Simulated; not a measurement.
# CH7NO2Si: single points with varied inputs, part 2 of 2

Gaussian basis; the settings change from run to run.

## Step 7: SVWN5/def2-SVPD

This run has atoms shaken by 0.03 Å, relativity set to none.

in.yaml reads:

```yaml
crystal:
  periodic: [false, false, false]
  atoms:
    - {symbol: C, position_ang: [-1.849400, -0.838830, -0.265695]}
    - {symbol: O, position_ang: [-0.459118, -0.638278, -0.549708]}
    - {symbol: Si, position_ang: [0.638535, 0.127941, 0.286366]}
    - {symbol: N, position_ang: [2.094209, 0.461702, -0.520375]}
    - {symbol: O, position_ang: [-0.135779, 1.505137, 0.742354]}
    - {symbol: H, position_ang: [-2.317617, 0.078740, -0.070840]}
    - {symbol: H, position_ang: [-2.249825, -1.405723, -1.087848]}
    - {symbol: H, position_ang: [-1.884120, -1.453798, 0.637621]}
    - {symbol: H, position_ang: [0.986613, -0.700610, 1.538503]}
    - {symbol: H, position_ang: [2.066937, 1.005073, -1.368148]}
    - {symbol: H, position_ang: [2.829099, -0.250983, -0.506285]}
    - {symbol: H, position_ang: [0.386598, 2.211555, 1.243093]}
basis:
  gaussian: {orbitals: def2-SVPD}
hamiltonian: {xc: {name: SVWN5}, pseudopotentials: {relativity: none}}
output: {forces: true}
```

Launch:

```sh
dft run in.yaml --threads 4 --pin off --events-out ev --progress --plain --max-ram 10444MiB
```

Output, cut to the lines that bear on the results:

```text
Functional definition: SVWN5
  name "SVWN5"
  cite "Dirac, Proc. Camb. Phil. Soc. 26, 376 (1930) doi:10.1017/S0305004100016108"
  cite "Slater, Phys. Rev. 81, 385 (1951) doi:10.1103/PhysRev.81.385"
  cite "Vosko, Wilk & Nusair, Can. J. Phys. 58, 1200 (1980) doi:10.1139/p80-159"
[...]
1390 factors; their error is unknown
[...]
mean field -14525.21095655 eV, -533.7916571117 hartree, gradient 4.2e-5 eV, S^2 0.000000; 0 other end points of the search recorded, 0 dependent functions left out
[...]
reference -14525.21100143 eV, -533.7916587609 hartree; 25, 25 occupied and 141, 141 virtual orbitals, 1390 factors
Total energy: -14525.21100143 eV, -533.7916587609 hartree
Atom 0 at    -1.849400    -0.838830    -0.265695 Å, force     2.945719    -1.294478     0.227308 eV/Å
Atom 1 at    -0.459118    -0.638278    -0.549708 Å, force    -2.334848    -1.239601    -1.730474 eV/Å
Atom 2 at     0.638535     0.127941     0.286366 Å, force     1.595303     0.187600     2.272991 eV/Å
Atom 3 at     2.094209     0.461702    -0.520375 Å, force     0.120831    -0.432813     0.407242 eV/Å
Atom 4 at    -0.135779     1.505137     0.742354 Å, force     0.557707     2.046035     1.027826 eV/Å
Atom 5 at    -2.317617     0.078740    -0.070840 Å, force    -1.165821     1.967116     0.164260 eV/Å
Atom 6 at    -2.249825    -1.405723    -1.087848 Å, force    -0.664578    -0.322155    -0.808359 eV/Å
Atom 7 at    -1.884120    -1.453798     0.637621 Å, force    -0.369486    -0.390326     0.532253 eV/Å
Atom 8 at     0.986613    -0.700610     1.538503 Å, force     0.018489     0.267251    -0.466413 eV/Å
Atom 9 at     2.066937     1.005073    -1.368148 Å, force     0.177088     0.338126    -0.646563 eV/Å
Atom 10 at     2.829099    -0.250983    -0.506285 Å, force     0.011926     0.147374    -0.101874 eV/Å
Atom 11 at     0.386598     2.211555     1.243093 Å, force    -0.892329    -1.274128    -0.878196 eV/Å
Dipole moment:     0.135886     0.062780    -0.056544 e Å
```

Run time: 1.2 s. Hardware: 4 threads of Arm Neoverse V1, shared host; peak memory 0.46 GiB.

Largest force 3.226 eV/Å, dipole 0.77 D.

## Step 8: wPBEh/6-31G

This run has unrestricted orbitals, density fitting with cc-pVTZ-jkfit, a grid of angular degree 11, the search for lower states set to off.

in.yaml reads:

```yaml
crystal:
  periodic: [false, false, false]
  atoms:
    - {symbol: C, position_ang: [-1.799314, -0.881249, -0.270305]}
    - {symbol: O, position_ang: [-0.455479, -0.651279, -0.626973]}
    - {symbol: Si, position_ang: [0.618671, 0.137213, 0.316536]}
    - {symbol: N, position_ang: [2.083148, 0.449824, -0.489628]}
    - {symbol: O, position_ang: [-0.134845, 1.535791, 0.736901]}
    - {symbol: H, position_ang: [-2.333355, 0.059476, -0.106700]}
    - {symbol: H, position_ang: [-2.281273, -1.423738, -1.085684]}
    - {symbol: H, position_ang: [-1.874576, -1.488435, 0.639595]}
    - {symbol: H, position_ang: [0.956802, -0.679066, 1.510972]}
    - {symbol: H, position_ang: [2.092014, 0.953597, -1.362589]}
    - {symbol: H, position_ang: [2.818728, -0.237399, -0.458698]}
    - {symbol: H, position_ang: [0.386377, 2.169966, 1.230573]}
basis:
  gaussian: {orbitals: 6-31G, fitting: {mean_field: cc-pVTZ-jkfit}, final_grid: {core_spheres: 5, valence_spheres: 4, degree: 11}}
magnetization: {spin_polarized: true, initial_magnetization: 0}
hamiltonian: {xc: {name: wPBEh}}
scf: {lower_state_search: off}
```

Launched as before.

Output, cut to the lines that bear on the results:

```text
Functional definition: wPBEh
  name "wPBEh"
  cite "Heyd, Scuseria & Ernzerhof, J. Chem. Phys. 118, 8207 (2003) doi:10.1063/1.1564060"
  cite "Krukau, Vydrov, Izmaylov & Scuseria, J. Chem. Phys. 125, 224106 (2006) doi:10.1063/1.2404663"
  cite "Heyd & Scuseria, J. Chem. Phys. 120, 7274 (2004) doi:10.1063/1.1668634"
  cite "Ernzerhof & Perdew, J. Chem. Phys. 109, 3313 (1998) doi:10.1063/1.476928"
  cite "Perdew, Burke & Ernzerhof, Phys. Rev. Lett. 77, 3865 (1996) doi:10.1103/PhysRevLett.77.3865"
  parent pbe
[...]
647 factors; integrals over basis functions are off by at most 2.4e-3 eV
647 factors; integrals over basis functions are off by at most 1.8e-7 eV
[...]
mean field -14601.26710807 eV, -536.5866691272 hartree, gradient 7.4e-6 eV, S^2 0.000000; 0 other end points of the search recorded, 0 dependent functions left out
reference -14601.26716304 eV, -536.5866711474 hartree; 25, 25 occupied and 38, 38 virtual orbitals, 647 factors
Total energy: -14601.26716304 eV, -536.5866711474 hartree
Checks for a lower state left out: stability, starts, cluster_reference, orbital_swaps, neighbouring_geometries, increment
```

Wall time 0.5 s (4 threads of Arm Neoverse V1, shared host); peak memory 0.46 GiB.

⟨S²⟩ 0.000.

## Step 9: rPW86-PBE/STO-3G

This run has unrestricted orbitals, density fitting with cc-pVTZ-jkfit, D4 dispersion.

Edit in.yaml of step 8 so:

```diff
@@ -16,5 +16,5 @@
 basis:
-  gaussian: {orbitals: 6-31G, fitting: {mean_field: cc-pVTZ-jkfit}, final_grid: {core_spheres: 5, valence_spheres: 4, degree: 11}}
+  gaussian: {orbitals: STO-3G, fitting: {mean_field: cc-pVTZ-jkfit}}
 magnetization: {spin_polarized: true, initial_magnetization: 0}
-hamiltonian: {xc: {name: wPBEh}}
-scf: {lower_state_search: off}
+hamiltonian: {xc: {name: rPW86-PBE}, dispersion: d4}
+output: {forces: true}
```

The command is unchanged.

Output, cut to the lines that bear on the results:

```text
Functional definition: rPW86-PBE
  name "rPW86-PBE"
  cite "Murray, Lee & Langreth, J. Chem. Theory Comput. 5, 2754 (2009) doi:10.1021/ct900365q"
  cite "Perdew, Burke & Ernzerhof, Phys. Rev. Lett. 77, 3865 (1996) doi:10.1103/PhysRevLett.77.3865"
  parent pbe
[...]
647 factors; integrals over basis functions are off by at most 8.5e-4 eV
[...]
mean field -14451.37177300 eV, -531.0781171661 hartree, gradient 6.3e-6 eV, S^2 0.000000; 0 other end points of the search recorded, 0 dependent functions left out
[...]
reference -14451.37185351 eV, -531.0781201247 hartree; 25, 25 occupied and 11, 11 virtual orbitals, 647 factors
Total energy: -14451.62944943 eV, -531.0875866003 hartree
Atom 0 at    -1.799314    -0.881249    -0.270305 Å, force     0.115319     0.271214     0.595430 eV/Å
Atom 1 at    -0.455479    -0.651279    -0.626973 Å, force     0.770031    -0.941191    -2.731730 eV/Å
Atom 2 at     0.618671     0.137213     0.316536 Å, force     1.196235    -0.304901     2.383693 eV/Å
Atom 3 at     2.083148     0.449824    -0.489628 Å, force    -0.574399     0.308380     1.005530 eV/Å
Atom 4 at    -0.134845     1.535791     0.736901 Å, force    -3.602669    -0.682462    -1.672829 eV/Å
Atom 5 at    -2.333355     0.059476    -0.106700 Å, force    -0.896896     0.757532     0.250165 eV/Å
Atom 6 at    -2.281273    -1.423738    -1.085684 Å, force    -0.577210    -0.493809    -0.703234 eV/Å
Atom 7 at    -1.874576    -1.488435     0.639595 Å, force    -0.457164    -0.585278     0.897799 eV/Å
Atom 8 at     0.956802    -0.679066     1.510972 Å, force     0.140763     0.025048    -0.240717 eV/Å
Atom 9 at     2.092014     0.953597    -1.362589 Å, force     0.094421     0.783296    -1.545272 eV/Å
Atom 10 at     2.818728    -0.237399    -0.458698 Å, force     1.365352    -1.144817    -0.065101 eV/Å
Atom 11 at     0.386377     2.169966     1.230573 Å, force     2.426216     2.006988     1.826267 eV/Å
Dipole moment:     0.198481     0.030623     0.038906 e Å
```

Wall time 2.2 s (4 threads of Arm Neoverse V1, shared host); peak memory 0.46 GiB.

Largest force 4.030 eV/Å, dipole 0.98 D, ⟨S²⟩ 0.000.

## Step 10: HSE06/ANO-RCC-VTZP

Set apart from the defaults: density fitting with cc-pVTZ-jkfit, finite nuclei.

Edit in.yaml of step 9 so:

```diff
@@ -16,5 +16,4 @@
 basis:
-  gaussian: {orbitals: STO-3G, fitting: {mean_field: cc-pVTZ-jkfit}}
-magnetization: {spin_polarized: true, initial_magnetization: 0}
-hamiltonian: {xc: {name: rPW86-PBE}, dispersion: d4}
+  gaussian: {orbitals: ANO-RCC-VTZP, fitting: {mean_field: cc-pVTZ-jkfit}, nuclear_model: gaussian}
+hamiltonian: {xc: {name: HSE06}}
 output: {forces: true}
```

Same command.

Output, cut to the lines that bear on the results:

```text
Functional definition: HSE06
  name "HSE06"
  cite "Heyd, Scuseria & Ernzerhof, J. Chem. Phys. 118, 8207 (2003) doi:10.1063/1.1564060"
  cite "Krukau, Vydrov, Izmaylov & Scuseria, J. Chem. Phys. 125, 224106 (2006) doi:10.1063/1.2404663"
  cite "Heyd & Scuseria, J. Chem. Phys. 120, 7274 (2004) doi:10.1063/1.1668634"
  cite "Ernzerhof & Perdew, J. Chem. Phys. 109, 3313 (1998) doi:10.1063/1.476928"
  cite "Perdew, Burke & Ernzerhof, Phys. Rev. Lett. 77, 3865 (1996) doi:10.1103/PhysRevLett.77.3865"
  parent pbe
[...]
  # The whole range is PBE's own exchange, as in plane waves. The composition of these papers is wPBEh.
[...]
647 factors; integrals over basis functions are off by at most 4.2e-1 eV
647 factors; integrals over basis functions are off by at most 1.6e-6 eV
[...]
Atom 2 at     0.618671     0.137213     0.316536 Å, force     0.126709    -0.115820     0.125611 eV/Å
Atom 3 at     2.083148     0.449824    -0.489628 Å, force     0.073522     0.021315    -0.055947 eV/Å
Atom 4 at    -0.134845     1.535791     0.736901 Å, force    -0.023148     0.190491     0.081690 eV/Å
Atom 5 at    -2.333355     0.059476    -0.106700 Å, force     0.010241    -0.029175    -0.008455 eV/Å
Atom 6 at    -2.281273    -1.423738    -1.085684 Å, force     0.019177     0.019425     0.026563 eV/Å
Atom 7 at    -1.874576    -1.488435     0.639595 Å, force     0.003288     0.013946    -0.027833 eV/Å
Atom 8 at     0.956802    -0.679066     1.510972 Å, force    -0.012342     0.016161    -0.018188 eV/Å
Atom 9 at     2.092014     0.953597    -1.362589 Å, force     0.013795    -0.017800     0.016786 eV/Å
Atom 10 at     2.818728    -0.237399    -0.458698 Å, force    -0.011865     0.020735    -0.011494 eV/Å
Atom 11 at     0.386377     2.169966     1.230573 Å, force    -0.050679    -0.045295    -0.042586 eV/Å
Dipole moment:     0.189312     0.049908     0.030399 e Å
```

Wall time 8 s (4 threads of Arm Neoverse V1, shared host); peak memory 0.91 GiB.

Largest force 0.213 eV/Å, dipole 0.95 D.

## Step 11: All runs side by side

| level | charge | multiplicity | geometry | functions | energy (eV) | time |
| --- | --- | --- | --- | --- | --- | --- |
| revPBE/def2-TZVP | 0 | 3 | relaxed | 203 | -14609.357 | 3.4 s |
| PBE0-DH/aug-cc-pVDZ | 0 | 1 | shaken | 182 | -14602.441 | 15 s |
| B2GP-PLYP/6-31G* | 0 | 1 | relaxed | 93 | -14601.813 | 1.5 s |
| wB97X/def2-mTZVPP | 0 | 1 | relaxed | 153 | -14616.976 | 4.2 s |
| RPBE/cc-pVTZ-DK | 0 | 1 | shaken | 252 | -14632.074 | 22 s |
| SVWN5/def2-SVPD | 0 | 1 | shaken | 166 | -14525.211 | 1.2 s |
| wPBEh/6-31G | 0 | 1 | relaxed | 63 | -14601.267 | 0.5 s |
| rPW86-PBE/STO-3G | 0 | 1 | relaxed | 36 | -14451.629 | 2.2 s |
| HSE06/ANO-RCC-VTZP | 0 | 1 | relaxed | 252 | -14629.003 | 8 s |

## Step 12: Outcome

What follows sums up all 2 parts.

```
                                         quantity                  value
                                             runs                      9
                                         quickest     wPBEh/6-31G, 0.5 s
                                          slowest  RPBE/cc-pVTZ-DK, 22 s
spread of total energies, same state and geometry               177.4 eV
                  dipole, same state and geometry         0.95 to 0.98 D
```

**Reading.** RPBE/cc-pVTZ-DK took 43 times as long as wPBEh/6-31G. The jobs differ in tasks and options as well as level. Total energies at one charge and spin differ by 177 eV between levels, so only differences within one level mean anything. Some of these runs are scalar-relativistic and others not, which shifts the totals of all-electron atoms past neon by eV; core potentials, where a basis has them, take the core out of the total altogether. At the PBE0-D4/def2-TZVP geometry and in the same state, runs without warnings or point charges leave forces up to 4.03 eV/Å (rPW86-PBE/STO-3G), against 18.3 eV/Å where the atoms were moved.
